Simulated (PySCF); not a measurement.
# C13H10: electronic excitations at several levels of theory

Aim: compute the electronic excitations of C13H10 (`C1=Cc2cccc3cccc(c23)C1`) at several levels, and see how far they spread and what each costs.

Computed with PySCF 2.14.0, with density-fitted response routines of our own, on a single molecule in the gas phase. Atoms are numbered from 0 throughout.

**What is known from experiment.**

1H-Phenalene, prepared by reducing perinaphthenone, has been studied in a supersonic argon jet by resonance-enhanced two-photon ionization with time-of-flight mass detection [1]. The electronic origin of the S₁ ← S₀ transition (2¹A′ ← X¹A′) lies at 29527 cm⁻¹ and is the most intense feature of the excitation spectrum [1]. It connects the vibrational ground levels of the two states and is not a vertical excitation energy.

Band spacings from this origin give vibrational intervals of the S₁ state. Those assigned to single quanta of in-plane a′ modes are 409 (ν₄₂), 435 (ν₄₁), 442 (ν₄₀), 580 (ν₃₇), 947 (ν₃₃) and 1616 cm⁻¹ (ν₁₀) [1]. Out-of-plane a″ modes appear as two-quantum overtones, at 254 (2ν₆₃), 325 (2ν₆₂), 366 (2ν₆₁) and 864 cm⁻¹ (2ν₅₈) [1]. The assignments draw on calculated frequencies and intensities; that of ν₁₀ relies on a predicted strong band, from a type of calculation that misorders the excited states of the related chromophore naphthalene [1].

The ionization energy is 7.449 ± 0.017 eV, the range being a bracket from 7.432 to 7.466 eV [1]. With a single laser, bands were seen from ν₃₇ upwards, whereas those at lower energy, ν₄₀ included, appeared only when a second, ionizing laser was added [1].

The C–H bond at the sp³ carbon is weak, which is attributed to the resonance stability of the phenalenyl radical left behind [1]. Its dissociation energy, quoted from an earlier experiment at elevated temperature, is 272 ± 8 kJ/mol [1]. A static electronic energy difference should be higher by roughly 30 kJ/mol, mainly because the zero-point energy of the C–H stretching and bending motions is lost on dissociation.

Sources

[1] "Hydrogen-adduction to open-shell graphene fragments: spectroscopy, thermochemistry and astrochemistry" (2016, doi:10.1039/c6sc03787a)

The runs below aren't set against these values.

## (1) The molecule as given

23 atoms, charge 0, multiplicity 1; geometry from: GFN2-xTB.

Bonds of the start (Å): C0–C1 1.33, C1–C2 1.45, C2–C3 1.38, C3–C4 1.40, C4–C5 1.37, C5–C6 1.41, C6–C7 1.41, C7–C8 1.37, C8–C9 1.40, C9–C10 1.37, C10–C11 1.41, C10–C12 1.50, C12–C0 1.49, C11–C2 1.42, C11–C6 1.42, C0–H13 1.08, C1–H14 1.08, C3–H15 1.08, C4–H16 1.08, C5–H17 1.08, C7–H18 1.08, C8–H19 1.08, C9–H20 1.08, C12–H21 1.09, C12–H22 1.11.

## (2) Relaxing the molecule at PBE0-D3(BJ)/def2-SVP

Job settings and geometry (Å):

```
{"job": {"xc": "PBE0", "basis": "def2-SVP", "d3": "d3bj", "grid": 2, "kind": "geom"}, "charge": 0, "multiplicity": 1}
C      2.565100    -1.167450     0.012180
C      1.486650    -1.947340     0.033820
C      0.144840    -1.404640     0.031090
C     -0.964670    -2.220670     0.060940
C     -2.254700    -1.679150     0.054890
C     -2.436200    -0.324290     0.020010
C     -1.329690     0.552000    -0.008000
C     -1.490410     1.951130    -0.038630
C     -0.397990     2.773140    -0.061320
C      0.892700     2.233550    -0.057140
C      1.095300     0.874080    -0.027610
C     -0.019750     0.007500    -0.002300
C      2.493340     0.321990    -0.018000
H      3.559720    -1.592640     0.015890
H      1.581510    -3.024210     0.053630
H     -0.836620    -3.293610     0.090080
H     -3.107330    -2.342820     0.077880
H     -3.430610     0.098750     0.014690
H     -2.490610     2.360130    -0.042600
H     -0.522070     3.846220    -0.081440
H      1.744230     2.899790    -0.075750
H      3.034460     0.686330    -0.890070
H      3.034930     0.721890     0.859820
```

The program printed:

```text
step   0  E = -500.49351316  max force = 0.009119
step   1  E = -500.49556085  max force = 0.002695
step   2  E = -500.49547837  max force = 0.004618
step   3  E = -500.49566182  max force = 0.001168
step   4  E = -500.49567076  max force = 0.000262
optimisation converged
```

It took 2 min on 8 threads of Arm Neoverse V1, shared host.

Along the way: (the energy doesn't fall at every step)

| step | energy from step 0 (eV) | largest force component (eV/Å) |
| --- | --- | --- |
| 0 | 0.0000 | 0.4689 |
| 1 | -0.0557 | 0.1386 |
| 2 | -0.0535 | 0.2375 |
| 3 | -0.0585 | 0.0601 |
| 4 | -0.0587 | 0.0135 |

Distances of close pairs at the start and the end, largest changes first:

| bond | before (Å) | after (Å) | change (Å) |
| --- | --- | --- | --- |
| C12–H21 | 1.089 | 1.106 | +0.017 |
| C9–H20 | 1.081 | 1.094 | +0.012 |
| C3–C4 | 1.399 | 1.411 | +0.012 |
| C7–H18 | 1.081 | 1.093 | +0.012 |
| C0–H13 | 1.082 | 1.094 | +0.012 |
| C1–H14 | 1.081 | 1.093 | +0.012 |
| C8–H19 | 1.080 | 1.093 | +0.012 |
| C5–H17 | 1.081 | 1.093 | +0.012 |

The final coordinates are the input of the step that follows.

| at the end point | value |
| --- | --- |
| point group (found at 0.08 Å tolerance) | Cs |
| rotational constants (GHz, main isotopes) | 1.109, 1.070, 0.546 |
| dipole moment (D) | 0.78 |

## (3) TDDFT and polarisability: CAM-B3LYP/def2-SVPD

Job settings and geometry (Å):

```
{"job": {"kind": "uv", "xc": "CAM-B3LYP", "basis": "def2-SVPD", "nstates": 12, "ntriplets": 4}, "charge": 0, "multiplicity": 1}
C      2.582635    -1.174553     0.013865
C      1.495219    -1.957788     0.036556
C      0.144380    -1.411876     0.033536
C     -0.969832    -2.230039     0.058638
C     -2.271859    -1.685269     0.053318
C     -2.455698    -0.324150     0.022162
C     -1.341483     0.558610    -0.004602
C     -1.501238     1.964858    -0.037492
C     -0.399728     2.789653    -0.062936
C      0.898646     2.245013    -0.055987
C      1.104173     0.877696    -0.023624
C     -0.023415     0.010150     0.001920
C      2.503771     0.315900    -0.013741
H      3.580332    -1.623233     0.016229
H      1.599624    -3.046052     0.057590
H     -0.835155    -3.314585     0.082636
H     -3.135242    -2.354505     0.073783
H     -3.462263     0.101513     0.017362
H     -2.511200     2.382461    -0.042492
H     -0.527774     3.874466    -0.088629
H      1.762071     2.916247    -0.076176
H      3.058879     0.692374    -0.893477
H      3.057290     0.722791     0.853621
```

Method: TDDFT CAM-B3LYP/def2-SVPD, vertical, gas phase, core orbitals frozen in the response.

The program printed:

```text
coarse grid: 20320 points
cycle   1  E = -500.6321428247  dE =  2.842e+00  |g| = 3.457e-01  |ddm| = 3.465e+01
cycle   2  E = -500.6616342251  dE = -2.949e-02  |g| = 2.161e-01  |ddm| = 7.516e+00
cycle   3  E = -500.6736689106  dE = -1.203e-02  |g| = 5.994e-02  |ddm| = 1.850e+00
cycle   4  E = -500.6743232773  dE = -6.544e-04  |g| = 3.941e-02  |ddm| = 5.407e-01
cycle   5  E = -500.6747435866  dE = -4.203e-04  |g| = 3.312e-03  |ddm| = 2.300e-01
cycle   6  E = -500.6747472457  dE = -3.659e-06  |g| = 2.162e-03  |ddm| = 2.794e-02
final grid: 199424 points
cycle   7  E = -500.7822782014  dE = -5.758e-05  |g| = 4.627e-03  |ddm| = 5.620e-01
cycle   8  E = -500.7822769140  dE =  1.287e-06  |g| = 5.287e-03  |ddm| = 8.941e-02
cycle   9  E = -500.7822842877  dE = -7.374e-06  |g| = 8.555e-04  |ddm| = 3.692e-02
cycle  10  E = -500.7822844787  dE = -1.910e-07  |g| = 2.418e-04  |ddm| = 5.552e-03
cycle  11  E = -500.7822844961  dE = -1.744e-08  |g| = 8.857e-05  |ddm| = 1.814e-03
cycle  12  E = -500.7822844986  dE = -2.522e-09  |g| = 2.391e-05  |ddm| = 6.113e-04
cycle  13  E = -500.7822844990  dE = -3.911e-10  |g| = 1.007e-05  |ddm| = 2.339e-04
converged SCF energy = -500.7822844990

Static polarisability (au): isotropic 150.997, principal 78.847 177.855 196.289

Singlet excitations
state   eV       nm        f      main configurations
  1   3.9244    315.9   0.17912   H->L 0.93
  2   4.3433    285.5   0.01591   H->L+1 0.61, H-1->L 0.33
  3   4.9955    248.2   0.00768   H->L+2 0.75, H-1->L 0.14
  4   5.4767    226.4   0.16516   H-2->L 0.51, H-1->L 0.19, H->L+2 0.15
  5   5.7272    216.5   0.00524   H->L+3 0.90
  6   5.7338    216.2   0.49899   H-2->L 0.38, H-1->L 0.28, H->L+1 0.14
  7   6.1043    203.1   0.02131   H-1->L+2 0.44, H-2->L+1 0.36
  8   6.2413    198.7   0.00022   H->L+4 0.92
  9   6.2607    198.0   0.18636   H-1->L+1 0.76
 10   6.3085    196.5   0.00186   H->L+5 0.87
 11   6.6749    185.7   0.00047   H->L+8 0.80
 12   6.6929    185.2   0.00034   H-4->L 0.92

Triplet excitations (Tamm-Dancoff, eV): 2.5417 3.6299 3.8741 4.2653
```

It took 2.9 min on 8 threads of Arm Neoverse V1, shared host.

Frontier orbitals and where they lie:

| orbital | eV | atoms |
| --- | --- | --- |
| HOMO−3 | -9.87 | C5 18 %, C4 14 %, C1 11 % |
| HOMO−2 | -8.74 | C0 16 %, C1 14 %, C7 14 % |
| HOMO−1 | -8.21 | C11 16 %, C6 14 %, C8 14 % |
| HOMO | -6.80 | C5 12 %, C2 11 %, C0 9 % |
| LUMO | -0.42 | C5 12 %, C2 11 %, C4 9 % |
| LUMO+1 | 0.60 | C8 16 %, C11 14 %, C6 12 % |
| LUMO+2 | 1.02 | C0 14 %, C10 12 %, C7 11 % |

With each of the 12 states as a Gaussian band of 0.4 eV half-width at 1/e, the curve within the window shown has maxima at 315 nm (ε 7,500), 217 nm (ε 27,000) L/(mol cm). Beyond the last state computed it falls off for lack of states. The curve at chosen wavelengths:

```json
{"nm": "177", "ε (L/mol/cm)": "294"}
{"nm": "185", "ε (L/mol/cm)": "2605"}
{"nm": "193", "ε (L/mol/cm)": "8245"}
{"nm": "200", "ε (L/mol/cm)": "14061"}
{"nm": "208", "ε (L/mol/cm)": "21729"}
{"nm": "216", "ε (L/mol/cm)": "26565"}
{"nm": "224", "ε (L/mol/cm)": "22660"}
{"nm": "232", "ε (L/mol/cm)": "13775"}
{"nm": "239", "ε (L/mol/cm)": "7169"}
{"nm": "247", "ε (L/mol/cm)": "2902"}
{"nm": "255", "ε (L/mol/cm)": "1202"}
{"nm": "263", "ε (L/mol/cm)": "817"}
{"nm": "271", "ε (L/mol/cm)": "1147"}
{"nm": "278", "ε (L/mol/cm)": "1904"}
{"nm": "286", "ε (L/mol/cm)": "3252"}
{"nm": "294", "ε (L/mol/cm)": "4898"}
{"nm": "302", "ε (L/mol/cm)": "6412"}
{"nm": "310", "ε (L/mol/cm)": "7329"}
{"nm": "317", "ε (L/mol/cm)": "7436"}
{"nm": "325", "ε (L/mol/cm)": "6806"}
{"nm": "333", "ε (L/mol/cm)": "5641"}
{"nm": "341", "ε (L/mol/cm)": "4289"}
{"nm": "349", "ε (L/mol/cm)": "3026"}
{"nm": "356", "ε (L/mol/cm)": "2114"}
{"nm": "364", "ε (L/mol/cm)": "1332"}
{"nm": "372", "ε (L/mol/cm)": "799"}
```

Ground-state properties from the same run:

| property | computed |
| --- | --- |
| dipole moment (D) | 0.75 |
| polarisability (Å³) | 22.38 |
| HOMO–LUMO gap (eV) | 6.38 |
| −ε(HOMO) (eV) | 6.80 |

## (4) TDDFT and polarisability: PBE0/def2-SVPD

The job, as its differences from that of step 3:

```diff
@@ -1,2 +1,2 @@
-{"job": {"kind": "uv", "xc": "CAM-B3LYP", "basis": "def2-SVPD", "nstates": 12, "ntriplets": 4}, "charge": 0, "multiplicity": 1}
+{"job": {"kind": "uv", "xc": "PBE0", "basis": "def2-SVPD", "nstates": 12, "ntriplets": 4}, "charge": 0, "multiplicity": 1}
 C      2.582635    -1.174553     0.013865
```

Method: TDDFT PBE0/def2-SVPD, vertical, gas phase, core orbitals frozen in the response.

The program printed:

```text
coarse grid: 20320 points
cycle   1  E = -500.3595227005  dE =  2.337e+00  |g| = 3.981e-01  |ddm| = 2.683e+01
cycle   2  E = -500.3661306115  dE = -6.608e-03  |g| = 3.858e-01  |ddm| = 8.671e+00
cycle   3  E = -500.4082106854  dE = -4.208e-02  |g| = 6.211e-02  |ddm| = 2.809e+00
cycle   4  E = -500.4084317053  dE = -2.210e-04  |g| = 5.586e-02  |ddm| = 4.715e-01
cycle   5  E = -500.4093235144  dE = -8.918e-04  |g| = 8.387e-03  |ddm| = 2.644e-01
cycle   6  E = -500.4093382817  dE = -1.477e-05  |g| = 4.109e-03  |ddm| = 6.288e-02
cycle   7  E = -500.4093428330  dE = -4.551e-06  |g| = 6.430e-04  |ddm| = 1.840e-02
final grid: 199424 points
cycle   8  E = -500.4856413880  dE = -6.573e-05  |g| = 7.821e-03  |ddm| = 8.023e-01
cycle   9  E = -500.4856410332  dE =  3.549e-07  |g| = 8.004e-03  |ddm| = 1.538e-01
cycle  10  E = -500.4856590637  dE = -1.803e-05  |g| = 9.090e-04  |ddm| = 6.525e-02
cycle  11  E = -500.4856592371  dE = -1.734e-07  |g| = 3.860e-04  |ddm| = 6.787e-03
cycle  12  E = -500.4856592745  dE = -3.746e-08  |g| = 9.413e-05  |ddm| = 1.908e-03
cycle  13  E = -500.4856592765  dE = -1.967e-09  |g| = 4.199e-05  |ddm| = 6.985e-04
cycle  14  E = -500.4856592769  dE = -4.434e-10  |g| = 1.109e-05  |ddm| = 2.740e-04
converged SCF energy = -500.4856592769

Static polarisability (au): isotropic 152.297, principal 78.507 180.429 197.955

Singlet excitations
state   eV       nm        f      main configurations
  1   3.7070    334.5   0.15549   H->L 0.95
  2   4.2006    295.2   0.01147   H->L+1 0.68, H-1->L 0.29
  3   4.6472    266.8   0.00096   H->L+2 0.79, H-1->L 0.11
  4   5.0816    244.0   0.09136   H-2->L 0.58, H-1->L 0.27, H->L+1 0.11
  5   5.4978    225.5   0.39636   H-2->L 0.30, H-1->L 0.26, H->L+2 0.15
  6   5.5466    223.5   0.00034   H->L+3 0.98
  7   5.7983    213.8   0.02335   H-2->L+1 0.45, H-1->L+2 0.44
  8   6.0217    205.9   0.00001   H->L+4 0.98
  9   6.0797    203.9   0.09261   H-1->L+1 0.63, H-3->L 0.13, H-2->L+2 0.09
 10   6.1019    203.2   0.00155   H->L+5 0.97
 11   6.1166    202.7   0.00824   H-3->L 0.49, H->L+6 0.46
 12   6.2855    197.3   0.00013   H-4->L 0.98

Triplet excitations (Tamm-Dancoff, eV): 2.4472 3.5477 3.7279 4.1206
```

Wall time 2.2 min (8 threads of Arm Neoverse V1, shared host).

This run: HOMO -5.75 eV, LUMO -1.42 eV; lowest singlet 3.71 eV.

## (5) Ultraviolet spectrum: PBE/def2-SVPD

The job, as its differences from that of step 4:

```diff
@@ -1,2 +1,2 @@
-{"job": {"kind": "uv", "xc": "PBE0", "basis": "def2-SVPD", "nstates": 12, "ntriplets": 4}, "charge": 0, "multiplicity": 1}
+{"job": {"kind": "uv", "xc": "PBE", "basis": "def2-SVPD", "nstates": 12, "ntriplets": 4}, "charge": 0, "multiplicity": 1}
 C      2.582635    -1.174553     0.013865
```

Level: TDDFT PBE/def2-SVPD, vertical, gas phase, core orbitals frozen in the response.

The program printed:

```text
coarse grid: 20320 points
cycle   1  E = -500.2164561282  dE =  1.766e+00  |g| = 6.046e-01  |ddm| = 3.485e+01
cycle   2  E = -500.1170423589  dE =  9.941e-02  |g| = 8.404e-01  |ddm| = 1.339e+01
cycle   3  E = -500.3227409153  dE = -2.057e-01  |g| = 1.457e-01  |ddm| = 6.575e+00
cycle   4  E = -500.3259215363  dE = -3.181e-03  |g| = 1.080e-01  |ddm| = 1.008e+00
cycle   5  E = -500.3293540239  dE = -3.432e-03  |g| = 2.416e-02  |ddm| = 5.431e-01
cycle   6  E = -500.3294587659  dE = -1.047e-04  |g| = 1.481e-02  |ddm| = 1.544e-01
cycle   7  E = -500.3295194896  dE = -6.072e-05  |g| = 3.866e-03  |ddm| = 6.878e-02
cycle   8  E = -500.3295236521  dE = -4.162e-06  |g| = 8.730e-04  |ddm| = 1.864e-02
final grid: 199424 points
cycle   9  E = -500.4346783709  dE = -9.207e-05  |g| = 1.396e-02  |ddm| = 1.248e+00
cycle  10  E = -500.4346035243  dE =  7.485e-05  |g| = 2.099e-02  |ddm| = 3.173e-01
cycle  11  E = -500.4347235041  dE = -1.200e-04  |g| = 6.424e-03  |ddm| = 1.832e-01
cycle  12  E = -500.4347358046  dE = -1.230e-05  |g| = 8.432e-04  |ddm| = 2.738e-02
cycle  13  E = -500.4347359602  dE = -1.556e-07  |g| = 4.147e-04  |ddm| = 7.829e-03
cycle  14  E = -500.4347360113  dE = -5.113e-08  |g| = 9.913e-05  |ddm| = 2.129e-03
cycle  15  E = -500.4347360132  dE = -1.932e-09  |g| = 6.161e-05  |ddm| = 5.779e-04
cycle  16  E = -500.4347360143  dE = -1.021e-09  |g| = 1.746e-05  |ddm| = 2.536e-04
cycle  17  E = -500.4347360144  dE = -9.004e-11  |g| = 4.735e-06  |ddm| = 9.089e-05
converged SCF energy = -500.4347360144

Static polarisability (au): isotropic 156.466, principal 79.401 186.740 203.257

Singlet excitations
state   eV       nm        f      main configurations
  1   3.3399    371.2   0.11656   H->L 0.93
  2   3.8187    324.7   0.00754   H->L+1 0.73, H-1->L 0.23
  3   4.0312    307.6   0.00042   H->L+2 0.67, H-2->L 0.21, H-1->L 0.11
  4   4.5676    271.4   0.07552   H-1->L 0.42, H-2->L 0.35, H->L+1 0.16
  5   5.0127    247.3   0.00038   H->L+3 1.00
  6   5.0248    246.7   0.18360   H-2->L 0.31, H->L+2 0.19, H-1->L+2 0.16
  7   5.1989    238.5   0.02281   H-2->L+1 0.48, H-1->L+2 0.33
  8   5.2788    234.9   0.00629   H-3->L 0.51, H->L+4 0.41
  9   5.4632    226.9   0.00001   H->L+5 0.92, H-4->L 0.08
 10   5.4821    226.2   0.00017   H-4->L 0.91, H->L+5 0.08
 11   5.5381    223.9   0.00098   H->L+6 1.00
 12   5.5889    221.8   0.00020   H-2->L+2 0.32, H-1->L+1 0.27, H->L+4 0.17

Triplet excitations (Tamm-Dancoff, eV): 2.3793 3.4358 3.5180 3.8224
```

Run time: 83 s. Hardware: 8 threads of Arm Neoverse V1, shared host.

Key values: HOMO -4.93 eV, LUMO -2.20 eV; lowest singlet 3.34 eV.

## (6) Ultraviolet spectrum: B3LYP/def2-SVPD

The job, as its differences from that of step 5:

```diff
@@ -1,2 +1,2 @@
-{"job": {"kind": "uv", "xc": "PBE", "basis": "def2-SVPD", "nstates": 12, "ntriplets": 4}, "charge": 0, "multiplicity": 1}
+{"job": {"kind": "uv", "xc": "B3LYP", "basis": "def2-SVPD", "nstates": 12, "ntriplets": 4}, "charge": 0, "multiplicity": 1}
 C      2.582635    -1.174553     0.013865
```

Level: TDDFT B3LYP/def2-SVPD, vertical, gas phase, core orbitals frozen in the response.

The program printed:

```text
coarse grid: 20320 points
cycle   1  E = -500.9117853765  dE =  2.200e+00  |g| = 4.602e-01  |ddm| = 3.677e+01
cycle   2  E = -500.9073310405  dE =  4.454e-03  |g| = 4.861e-01  |ddm| = 1.154e+01
cycle   3  E = -500.9753831815  dE = -6.805e-02  |g| = 6.953e-02  |ddm| = 4.056e+00
cycle   4  E = -500.9756408480  dE = -2.577e-04  |g| = 6.282e-02  |ddm| = 5.712e-01
cycle   5  E = -500.9767768401  dE = -1.136e-03  |g| = 1.071e-02  |ddm| = 3.146e-01
cycle   6  E = -500.9767999148  dE = -2.307e-05  |g| = 5.740e-03  |ddm| = 8.999e-02
cycle   7  E = -500.9768088542  dE = -8.939e-06  |g| = 8.474e-04  |ddm| = 2.790e-02
final grid: 199424 points
cycle   8  E = -501.0801004060  dE = -8.012e-05  |g| = 5.815e-03  |ddm| = 9.245e-01
cycle   9  E = -501.0800976127  dE =  2.793e-06  |g| = 6.686e-03  |ddm| = 1.220e-01
cycle  10  E = -501.0801099506  dE = -1.234e-05  |g| = 1.008e-03  |ddm| = 5.326e-02
cycle  11  E = -501.0801101870  dE = -2.364e-07  |g| = 3.890e-04  |ddm| = 6.439e-03
cycle  12  E = -501.0801102250  dE = -3.800e-08  |g| = 1.461e-04  |ddm| = 2.988e-03
cycle  13  E = -501.0801102303  dE = -5.339e-09  |g| = 3.912e-05  |ddm| = 7.758e-04
cycle  14  E = -501.0801102307  dE = -3.483e-10  |g| = 1.639e-05  |ddm| = 2.368e-04
converged SCF energy = -501.0801102307

Static polarisability (au): isotropic 153.874, principal 79.196 182.415 200.013

Singlet excitations
state   eV       nm        f      main configurations
  1   3.6153    342.9   0.14788   H->L 0.95
  2   4.1086    301.8   0.00977   H->L+1 0.68, H-1->L 0.29
  3   4.5076    275.1   0.00053   H->L+2 0.78, H-1->L 0.10, H-2->L 0.09
  4   4.9431    250.8   0.08477   H-2->L 0.55, H-1->L 0.29, H->L+1 0.12
  5   5.2670    235.4   0.00024   H->L+3 0.99
  6   5.3718    230.8   0.35296   H-2->L 0.29, H-1->L 0.24, H->L+2 0.16
  7   5.6488    219.5   0.02327   H-2->L+1 0.46, H-1->L+2 0.43
  8   5.7280    216.5   0.00001   H->L+4 0.99
  9   5.8070    213.5   0.00145   H->L+5 0.98
 10   5.9102    209.8   0.00331   H-3->L 0.53, H->L+6 0.44
 11   5.9443    208.6   0.07186   H-1->L+1 0.60, H-2->L+2 0.12, H-3->L 0.09
 12   6.2058    199.8   0.00014   H-4->L 0.99

Triplet excitations (Tamm-Dancoff, eV): 2.4629 3.5668 3.6895 4.0558
```

Wall time 2.2 min (8 threads of Arm Neoverse V1, shared host).

Key values: HOMO -5.56 eV, LUMO -1.57 eV; lowest singlet 3.62 eV.

## (7) Side by side: electronic excitations

Excitations and ground-state properties, with basis size and wall time:

| run | lowest singlet (eV) | brightest (eV) | f | gap (eV) | α (Å³) | μ (D) | functions | time |
| --- | --- | --- | --- | --- | --- | --- | --- | --- |
| CAM-B3LYP/def2-SVPD | 3.92 | 5.73 | 0.499 | 6.38 | 22.38 | 0.75 | 340 | 2.9 min |
| PBE0/def2-SVPD | 3.71 | 5.50 | 0.396 | 4.32 | 22.57 | 0.78 | 340 | 2.2 min |
| PBE/def2-SVPD | 3.34 | 5.02 | 0.184 | 2.74 | 23.19 | 0.80 | 340 | 83 s |
| B3LYP/def2-SVPD | 3.62 | 5.37 | 0.353 | 3.99 | 22.80 | 0.75 | 340 | 2.2 min |

## (8) Results

```
                                quantity                        value
                             point group                           Cs
    rotational constants (main isotopes)         1.11, 1.07, 0.55 GHz
    lowest singlet (CAM-B3LYP/def2-SVPD)  3.92 eV (316 nm), f = 0.179
brightest single state of those computed  state 6, 5.73 eV, f = 0.499
                          lowest triplet                      2.54 eV
             range of the lowest singlet              3.34 to 3.92 eV
```

In words: Single values in the summary come from the first sound run of each kind (CAM-B3LYP/def2-SVPD), which need not be the best level. Over 4 steps the energy fell by 0.059 eV; of the close pairs, C12–H21 changed most, 1.089 to 1.106 Å. No frequency check was run at this level, so the end point may be a saddle. The first singlet state (HOMO→LUMO 0.93) lies at 3.92 eV and is bright; of the 12 states computed, the strongest absorption comes from state 6 at 5.73 eV. The lowest triplet lies 1.38 eV below the lowest singlet (triplets in Tamm-Dancoff, singlets in full TDDFT). The lowest singlet runs from 3.34 eV (PBE/def2-SVPD) to 3.92 eV (CAM-B3LYP/def2-SVPD), while the orbital gap spans 2.74 to 6.38 eV: the excitation energy moves far less from run to run than the orbital gap does. The lowest state need not be the same one in every run.
